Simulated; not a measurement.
# MgTl: stress in a strained cell

Aim: deform MgTl (equal xy, yz and zx engineering shear strains of -2 %) and compute stress, forces and field gradients with LAPW, PAW and all-electron datasets made for the crystal.

Program: an electronic-structure code. Level of theory: DFT LDA, scalar-relativistic. These are calculated values, not measurements.

## (1) The starting structure

The structure is cubic, space group Pm-3m (No. 221). Conventional cell: a = 3.635 Å, b = 3.635 Å, c = 3.635 Å, α = 90.00°, β = 90.00°, γ = 90.00°. Around Mg (site symmetry m-3m) lie 8 Tl at 3.15 Å. Tl (site symmetry m-3m) is surrounded by 8 Mg at 3.15 Å.

Structure file:

```
CELL_PARAMETERS angstrom
3.63500 0.00000 0.00000
0.00000 3.63500 0.00000
0.00000 0.00000 3.63500
ATOMIC_POSITIONS crystal
Mg 0.00000 0.00000 0.00000
Tl 0.50000 0.50000 0.50000
```

Atoms are numbered in the order of the input: Mg1, Tl2.

## (2) The deformed structure

Space group Pm-3m before, R-3m after.

## (3) LAPW, all electrons

input.yaml reads:

```yaml
crystal:
  lattice:
    - [3.635, -0.03635, -0.03635]
    - [-0.03635, 3.635, -0.03635]
    - [-0.03635, -0.03635, 3.635]
  atoms:
    - { symbol: Mg, position: [0.0, 0.0, 0.0] }
    - { symbol: Tl, position: [0.5, 0.5, 0.5] }
kpoints:
  mp_grid: { grid: [9, 9, 9] }
  band_path:
    path:
      - [0.0, 0.0, 0.0]
      - [0.5, 0.0, 0.0]
      - [0.5, -0.5, 0.5]
      - [0.4804921086, -0.5195078914, 0.4804921086]
      - [0.4804921086, 0.4804921086, 0.4804921086]
      - [0.0, 0.0, 0.0]
      - [0.5, -0.5, 0.0]
    npoints: 5
scf:
  occupations: { method: fermi_dirac, width: 0.05 }
hamiltonian:
  xc: lda
  pseudopotentials: { kind: all_electron, lapw: { basis_error: 0.0005 } }
output:
  forces: true
  stress: true
  eigenvalues: true
```

The run is started by

```sh
$ dft run input.yaml --threads 1 --pin off --max-ram 3072MiB --backend cpu --events-out ev --progress --plain --runs-dir out
```

What it wrote (excerpt; [...] marks lines left out):

```text
LAPW: plane waves up to 6.864 Å⁻¹, error target 5.0e-4 eV per atom; small_component_spin mean_spin; Mg in spheres of 1.378 Å, 10 of its electrons in bands, Dirac shells []; Tl in spheres of 1.707 Å, 35 of its electrons in bands, Dirac shells []
[...]
Pseudopotentials: kind: all_electron
Pseudopotential: Mg, LAPW, valence charge 10, Koelling and Harmon's equation, gaussian nucleus
Pseudopotential: Tl, LAPW, valence charge 35, Koelling and Harmon's equation, gaussian nucleus
Functional definition: SPW92
[...]
Crystal: 2 atoms, lattice volume = 48.016 Å³
Basis set: ecut = 179.5261653993212 eV, 251 PW (Γ), exchange–correlation at level 2
Bands: 27, of which v1, the nominal top of the filled ones, is band 23 counted from 1 (22 counted from 0)
Symmetry: 12 space group operations
Space group: R-3m (ITA 166), of the structure as read, at distance tolerance 3.6e-5 Å
k-points: 85 of 729
[...]
SCF iter   1: F=—  HF=-555908.446454 eV  |F-HF|=—  |Δ(HF+E_count)|=         —  Δρ=1.21e-2  dr2=1.46e-1  ethr=3.25e-4  ⟨swp⟩=2.7  Hψ=14747  notcnv=0
[...]
SCF iter  10: F=-555908.338445 eV  HF=-555908.338445 eV  |F-HF|=3.49e-10  |Δ(HF+E_count)|=   7.68e-8  Δρ=3.35e-6  dr2=4.64e-9  ethr=5.47e-11  ⟨swp⟩=2.0  Hψ=6774  notcnv=0
[...]
NSCF: frozen V_eff on 31 k-points
SCF converged after 10 iterations
Free energy (F): -555908.338445 eV
[...]
E sigma→0 (E₀):  -555908.334763 eV
Entropy (-TS):   -0.007365 eV (-3.682 meV/atom)
Fermi energy:    12.044429 eV
[...]
--- Forces (eV/Å), atoms counted from 1 ---
  atom   1  Mg     0.00000000    -0.00000000    -0.00000000
  atom   2  Tl    -0.00000000    -0.00000000     0.00000000
[...]
--- Stress (GPa, compression-positive) ---
       -2.407748      -0.016999      -0.016999
       -0.016999      -2.407748      -0.016999
       -0.016999      -0.016999      -2.407748
  P = ⅓ Tr σ = -2.4077 GPa (-24.077 kbar)
--- Band table (eV; the first three rows and the last of 85) ---
  k-point 0: bands = ["-114.8821", "-98.2880", "-98.2859", "-98.2838", "-98.2838", "-98.2821", "-98.2816", "-98.2816", "-63.9506", "-59.9663", "-59.9627", "-59.9627", "-31.3675", "-31.3675", "-31.3654", "0.2653", "0.2653", "0.6031", "0.6252", "0.6252", "2.3895", "14.2690", "14.4774", [...]
[...]
```

Run time: 22 s. Hardware: 1 thread of Arm Neoverse V1, shared host; peak memory 0.39 GiB.

In short: pressure -2.41 GPa; no gap.

## (4) Frozen-core PAW

input.yaml reads:

```yaml
crystal:
  lattice:
    - [3.635, -0.03635, -0.03635]
    - [-0.03635, 3.635, -0.03635]
    - [-0.03635, -0.03635, 3.635]
  atoms:
    - { symbol: Mg, position: [0.0, 0.0, 0.0] }
    - { symbol: Tl, position: [0.5, 0.5, 0.5] }
kpoints:
  mp_grid: { grid: [9, 9, 9] }
scf:
  occupations: { method: fermi_dirac, width: 0.05 }
hamiltonian:
  xc: lda
  pseudopotentials: { kind: paw }
output:
  forces: true
  stress: true
  eigenvalues: true
  efg: { contact_densities: true }
  write_density: true
  write_potential: true
  elf: true
  volumetric_format: npy
```

The run is started by

```sh
$ dft run input.yaml --threads 1 --pin off --max-ram 3072MiB --backend cpu --events-out ev --progress --plain --runs-dir out
```

What it wrote:

```text
Tl: output.efg is read without spin–orbit coupling, which moves field gradients at and beside such atoms by some per cent and up to a factor of two; PAW files take it under magnetization.noncollinear and magnetization.spin_orbit
Engine: dft
Pseudopotentials: kind: paw
Pseudopotential: Mg, paw, valence charge 10, recommended cutoff 420 eV (normal)
Pseudopotential: Tl, paw, valence charge 13, recommended cutoff 420 eV (normal)
[... 1 set-up line as earlier in the session ...]
  exchange = slater_x
  correlation = pw_c
Crystal: 2 atoms, lattice volume = 48.016 Å³
Basis set: ecut = 420 eV, 931 PW (Γ)
Bands: 16, of which v1, the nominal top of the filled ones, is band 12 counted from 1 (11 counted from 0)
[... 2 set-up lines as earlier in the session ...]
k-points: 85 of 729
Non-local potential: Mg, projectors of the file, l = 0: 3, l = 1: 2, l = 2: 1
Non-local potential: Tl, projectors of the file, l = 0: 2, l = 1: 2, l = 2: 2, l = 3: 1
PAW form: soft (Blöchl's): semilocal exchange-correlation on the pseudo side does not see the compensation charge
PAW frozen core: Mg, regenerated for the run's functional, and the local potential with it (the file was generated under x = pbe(κ = 0.804, μ = 0.2195149727645171), c = pbe(β = 0.06672455060314922))
PAW frozen core: Tl, regenerated for the run's functional, and the local potential with it (the file was generated under x = pbe(κ = 0.804, μ = 0.2195149727645171), c = pbe(β = 0.06672455060314922))
PAW one-centre angular grid: Mg, 110 points (default); XC on 64 Gauss nodes
PAW one-centre angular grid: Tl, 590 points (default); XC on 64 Gauss nodes
Initial density: superposition of atomic densities (neutral atoms: chi_scale 0, normalization atom), corrected by the library's trained network
Initial wavefunctions: pseudopotential atomic-orbital guess
Functional: x = slater, c = lda
SCF iter   1: F=—  HF=-13048.414901 eV  |F-HF|=—  |Δ(HF+E_count)|=         —  Δρ=6.33e-3  dr2=1.50e-2  ethr=1.77e-3  ⟨swp⟩=6.0  Hψ=6822  notcnv=0
preconditioner: auto → none  [metal: Δε(μ)=0.011 eV  Ē_g=13.589 eV  σ=0.050 eV  W_gap=0.06  n_scr=6 (ndim 8)  ℏωp=20.8 eV  f_vac=0.000  D(μ)=0.90/eV (n_scr^D=6)  sad-step TF]
SCF iter   2: F=—  HF=-13048.406788 eV  |F-HF|=—  |Δ(HF+E_count)|=   8.11e-3  Δρ=2.83e-3  dr2=4.48e-3  ethr=6.51e-5  ⟨swp⟩=2.4  Hψ=3329  notcnv=0  defer=13
SCF iter   3: F=—  HF=-13048.404742 eV  |F-HF|=—  |Δ(HF+E_count)|=   2.05e-3  Δρ=3.93e-4  dr2=6.11e-5  ethr=1.95e-5  ⟨swp⟩=2.0  Hψ=2596  notcnv=0  defer=13
SCF iter   4: F=—  HF=-13048.404723 eV  |F-HF|=—  |Δ(HF+E_count)|=   1.84e-5  Δρ=1.46e-4  dr2=8.68e-6  ethr=2.66e-7  ⟨swp⟩=2.0  Hψ=2252  notcnv=0  defer=13
SCF iter   5: F=—  HF=-13048.404721 eV  |F-HF|=—  |Δ(HF+E_count)|=   2.77e-6  Δρ=3.30e-5  dr2=4.81e-7  ethr=3.78e-8  ⟨swp⟩=2.0  Hψ=1984  notcnv=0  defer=13
SCF iter   6: F=—  HF=-13048.404721 eV  |F-HF|=—  |Δ(HF+E_count)|=   2.22e-7  Δρ=1.18e-5  dr2=1.34e-7  ethr=4.35e-10  ⟨swp⟩=9.5  Hψ=9553  notcnv=0
SCF iter   7: F=-13048.404721 eV  HF=-13048.404721 eV  |F-HF|=7.99e-9  |Δ(HF+E_count)|=   5.48e-8  Δρ=3.23e-6  dr2=9.49e-9  ethr=4.35e-10  ⟨swp⟩=7.0  Hψ=6951  notcnv=0
SCF 1 converged in 7 iterations: F = -13048.404721 eV  dr2 = 9.49e-9
SCF converged after 7 iterations
Free energy (F): -13048.404721 eV
Harris-Foulkes:  -13048.404721 eV  (|F-HF|=7.99e-9)
Internal energy: -13048.397353 eV  (E = F + TS)
E sigma→0 (E₀):  -13048.401037 eV
Entropy (-TS):   -0.007368 eV (-3.684 meV/atom)
Fermi energy:    9.049718 eV
--- Per-component energies (eV) ---
  E_band       = -340.197789
  E_kinetic    = 409.762481
  E_local      = -2424.571563  (includes V_loc(G=0)·N_el)
  E_nonlocal   = 417.346217
  E_hartree    = 871.575808
  E_xc         = -257.644506
  E_vxc        = -180.509339  (∫ρ·V_xc dr)
  E_paw        = -10140.205108  (= ΣΔE_a)
  E_vpaw       = -305.374720  (= ΣTr[D̂ρ^β])
  E_aug_tail   = 0.000034  (compensation charges beyond the density's cutoff)
  E_ewald      = -1924.669635
  E_core_change = 0.008919  (= ΣΔE_core)
  E_smearing   = -0.007368  (= −TS)
  E_closure    = 0.000000  (closes the sum)
  Σ components = -13048.404721   (vs F -13048.404721, Δ=0.00e0)
--- Forces (eV/Å), atoms counted from 1 ---
  atom   1  Mg     0.00000000     0.00000000     0.00000000
  atom   2  Tl     0.00000000     0.00000000     0.00000000
  max |Σ_I F_I| component: 5.05e-29 eV/Å
--- Stress (GPa, compression-positive) ---
       -2.422589      -0.016595      -0.016595
       -0.016595      -2.422589      -0.016595
       -0.016595      -0.016595      -2.422589
  P = ⅓ Tr σ = -2.4226 GPa (-24.226 kbar)
--- PAW observables at the nuclei: V_zz in 10²¹ V/m², potentials from the cell's mean, atoms counted from 1 ---
  atom   1  Mg V_zz =    -0.126567   η = 0.0000   by run symmetry: allowed
            electrostatic potential = -1103.894541 V   contact ρ = 7717.331369 e/Å³
  atom   2  Tl V_zz =    -3.730771   η = 0.0000   by run symmetry: allowed
            electrostatic potential = -17132.109341 V   contact ρ = 15225211.018431 e/Å³
--- Band table (eV; the first three rows and the last of 85) ---
  k-point 0: bands = ["-66.9535", "-34.3787", "-34.3787", "-34.3764", "-2.7323", "-2.7323", "-2.3955", "-2.3729", "-2.3729", "-0.6054", "11.2744", "11.4830", "11.4830", "12.3159", "14.3767", "14.3767"]
  k-point 1: bands = ["-66.9535", "-34.3790", "-34.3787", "-34.3765", "-2.7283", "-2.6980", "-2.4073", "-2.3882", "-2.3750", "-0.4616", "9.7059", "11.5114", "11.6448", "13.0214", "14.4417", "15.7015"]
  k-point 2: bands = ["-66.9534", "-34.3798", "-34.3786", "-34.3766", "-2.7182", "-2.6160", "-2.4439", "-2.4266", "-2.3732", "-0.0274", "7.6044", "11.9763", "12.1115", "13.4976", "14.6279", "18.3018"]
  k-point 84: bands = ["-66.9531", "-34.3816", "-34.3816", "-34.3791", "-2.6833", "-2.6731", "-2.6704", "-2.1953", "-2.1949", "4.8791", "8.5078", "8.6235", "8.7732", "10.7576", "11.2911", "11.5651"]
```

It took 7.3 s on 1 thread of Arm Neoverse V1, shared host; peak memory 0.39 GiB.

Result: pressure -2.42 GPa; no gap; Vzz Mg1 -0.13 (η = 0.00), Tl2 -3.73 (η = 0.00) (10²¹ V/m²).

The fields are shown in the conventional cell of this run's space group, carried over from its grid by interpolation.

Density in a lattice plane of the grid's cell (edges 5.19 and 6.17 Å, at 0.000 of the third edge), which holds Mg and Tl.

Values in e/Å³, 12 rows by 10 columns:
```
 4.86  0.63  0.09  0.09  0.11  0.13  0.11  0.09  0.09  0.63
 0.13  0.10  0.08  0.09  0.13  0.15  0.13  0.09  0.08  0.10
 0.16  0.13  0.09  0.09  0.12  0.14  0.12  0.09  0.09  0.13
 0.67  0.42  0.17  0.09  0.09  0.10  0.09  0.09  0.17  0.42
 3.91  1.94  0.41  0.12  0.08  0.08  0.08  0.12  0.41  1.94
 9.05  3.84  0.64  0.14  0.08  0.07  0.08  0.14  0.64  3.84
 3.91  1.94  0.41  0.12  0.08  0.08  0.08  0.12  0.41  1.94
 0.67  0.42  0.17  0.09  0.09  0.10  0.09  0.09  0.17  0.42
 0.16  0.13  0.09  0.09  0.12  0.14  0.12  0.09  0.09  0.13
 0.13  0.10  0.08  0.09  0.13  0.15  0.13  0.09  0.08  0.10
 4.86  0.63  0.09  0.09  0.11  0.13  0.11  0.09  0.09  0.63
31.36  4.36  0.11  0.09  0.10  0.11  0.10  0.09  0.11  4.36
```
Columns run along the first of these edges and rows up along the second, over one cell in 10 and 12 even steps from the bottom left corner. Atoms in the plane (fractional): Mg at (0.00, 0.00), Tl at (0.00, 0.50).

ELF in the same plane.

Ten even steps from '0' (0.01) to '9' (0.42):
```
79812665544455662189
86214766666666674126
11146766777776676411
66676666788876666766
99876556788876556789
88876556778776556788
99877656677766567789
56897766677766677986
01598776667666778951
00388776667666778830
01598776667666778951
56897766677766677986
99877656677766567789
88876556778776556788
99876556788876556789
66676666788876666766
11146766777776676411
86214766666666674126
79812665544455662189
37931565444445651397
```
Columns run along the first of these edges and rows up along the second, over one cell in 20 and 20 even steps from the bottom left corner. Atoms in the plane (fractional): Mg at (0.00, 0.00), Tl at (0.00, 0.50).

Both are smooth fields of the valence electrons: close to the nuclei they are not physical.

## (5) Datasets made for this crystal

input.yaml: that of step 4 with these lines changed.

```diff
@@ -14,3 +14,3 @@
   xc: lda
-  pseudopotentials: { kind: paw }
+  pseudopotentials: { kind: all_electron, datasets: crystal }
 output:
@@ -20,5 +20 @@
   efg: { contact_densities: true }
-  write_density: true
-  write_potential: true
-  elf: true
-  volumetric_format: npy
```

The run is started by

```sh
$ dft run input.yaml --threads 1 --pin off --max-ram 3072MiB --backend cpu --events-out ev --progress --plain --runs-dir out
```

What it wrote (excerpt; [...] marks lines left out):

```text
[...]
band count auto-derived: 14 (N_el = 15.0; filled up to band 8; 12 by the electrons, moments and atoms)
Tl: output.efg is read without spin–orbit coupling, which moves field gradients at and beside such atoms by some per cent and up to a factor of two; PAW files take it under magnetization.noncollinear and magnetization.spin_orbit
[...]
[... 1 set-up line as earlier in the session ...]
Pseudopotential: Mg, paw, valence charge 2, recommended cutoff 240 eV (normal), Koelling and Harmon's equation, gaussian nucleus
Pseudopotential: Tl, paw, valence charge 13, recommended cutoff 240 eV (normal), Koelling and Harmon's equation, gaussian nucleus
[... 1 set-up line as earlier in the session ...]
[...]
Crystal: 2 atoms, lattice volume = 48.016 Å³
Basis set: ecut = 240 eV, 413 PW (Γ)
Bands: 14, of which v1, the nominal top of the filled ones, is band 8 counted from 1 (7 counted from 0)
[... 1 set-up line as earlier in the session ...]
[...]
--- Forces (eV/Å), atoms counted from 1 ---
  atom   1  Mg    -0.00000000     0.00000000     0.00000000
  atom   2  Tl     0.00000000     0.00000000     0.00000000
[...]
--- Stress (GPa, compression-positive) ---
       -2.408172      -0.016996      -0.016996
       -0.016996      -2.408172      -0.016996
       -0.016996      -0.016996      -2.408172
  P = ⅓ Tr σ = -2.4082 GPa (-24.082 kbar)
--- PAW observables at the nuclei: V_zz in 10²¹ V/m², potentials from the cell's mean, atoms counted from 1 ---
  atom   1  Mg V_zz =    -0.138067   η = 0.0000   by run symmetry: allowed
            electrostatic potential = -1101.955766 V   contact ρ = 7721.609824 e/Å³
  atom   2  Tl V_zz =    -3.607070   η = 0.0000   by run symmetry: allowed
            electrostatic potential = -17125.607554 V   contact ρ = 15214708.467360 e/Å³
--- Band table (eV; the first three rows and the last of 85) ---
  k-point 0: bands = ["0.2653", "0.2653", "0.6033", "0.6254", "0.6254", "2.3895", "14.2691", "14.4774", "14.4774", "15.3153", "17.3725", "17.3725"]
[...]
```

It took 9.1 s on 1 thread of Arm Neoverse V1, shared host; peak memory 0.44 GiB.

Read from it: pressure -2.41 GPa; no gap; Vzz Mg1 -0.14 (η = 0.00), Tl2 -3.61 (η = 0.00) (10²¹ V/m²).

## (6) Stress and forces compared

Stress (GPa, compression positive):

| method | xx | yy | zz | yz | xz | xy |
| --- | --- | --- | --- | --- | --- | --- |
| LAPW | -2.41 | -2.41 | -2.41 | -0.02 | -0.02 | -0.02 |
| PAW | -2.42 | -2.42 | -2.42 | -0.02 | -0.02 | -0.02 |
| crystal datasets | -2.41 | -2.41 | -2.41 | -0.02 | -0.02 | -0.02 |

```
          method  pressure (GPa)  Vzz Mg1 (10²¹ V/m²)  Vzz Tl2 (10²¹ V/m²)  SCF cycles, all passes
            LAPW           -2.41                    –                    –                      10
             PAW           -2.42                -0.13                -3.73                       7
crystal datasets           -2.41                -0.14                -3.61                       8
```

## (7) What came out

```
                                 quantity                                              value
                                 pressure  LAPW -2.41, PAW -2.42, crystal datasets -2.41 GPa
largest shear or deviatoric stress (LAPW)                                           0.02 GPa
```

In words: The largest part of the stress beyond the pressure is 0.02 GPa in size; the atoms are carried along and not relaxed. No run of the undeformed cell stands beside it, so the pressure holds what the given cell had before the change. Crystal datasets: stress within 0.01 GPa of LAPW. Spin-orbit coupling is left out, though the cell holds Tl; in elements this heavy it can shift bands and gaps by tenths of an eV.
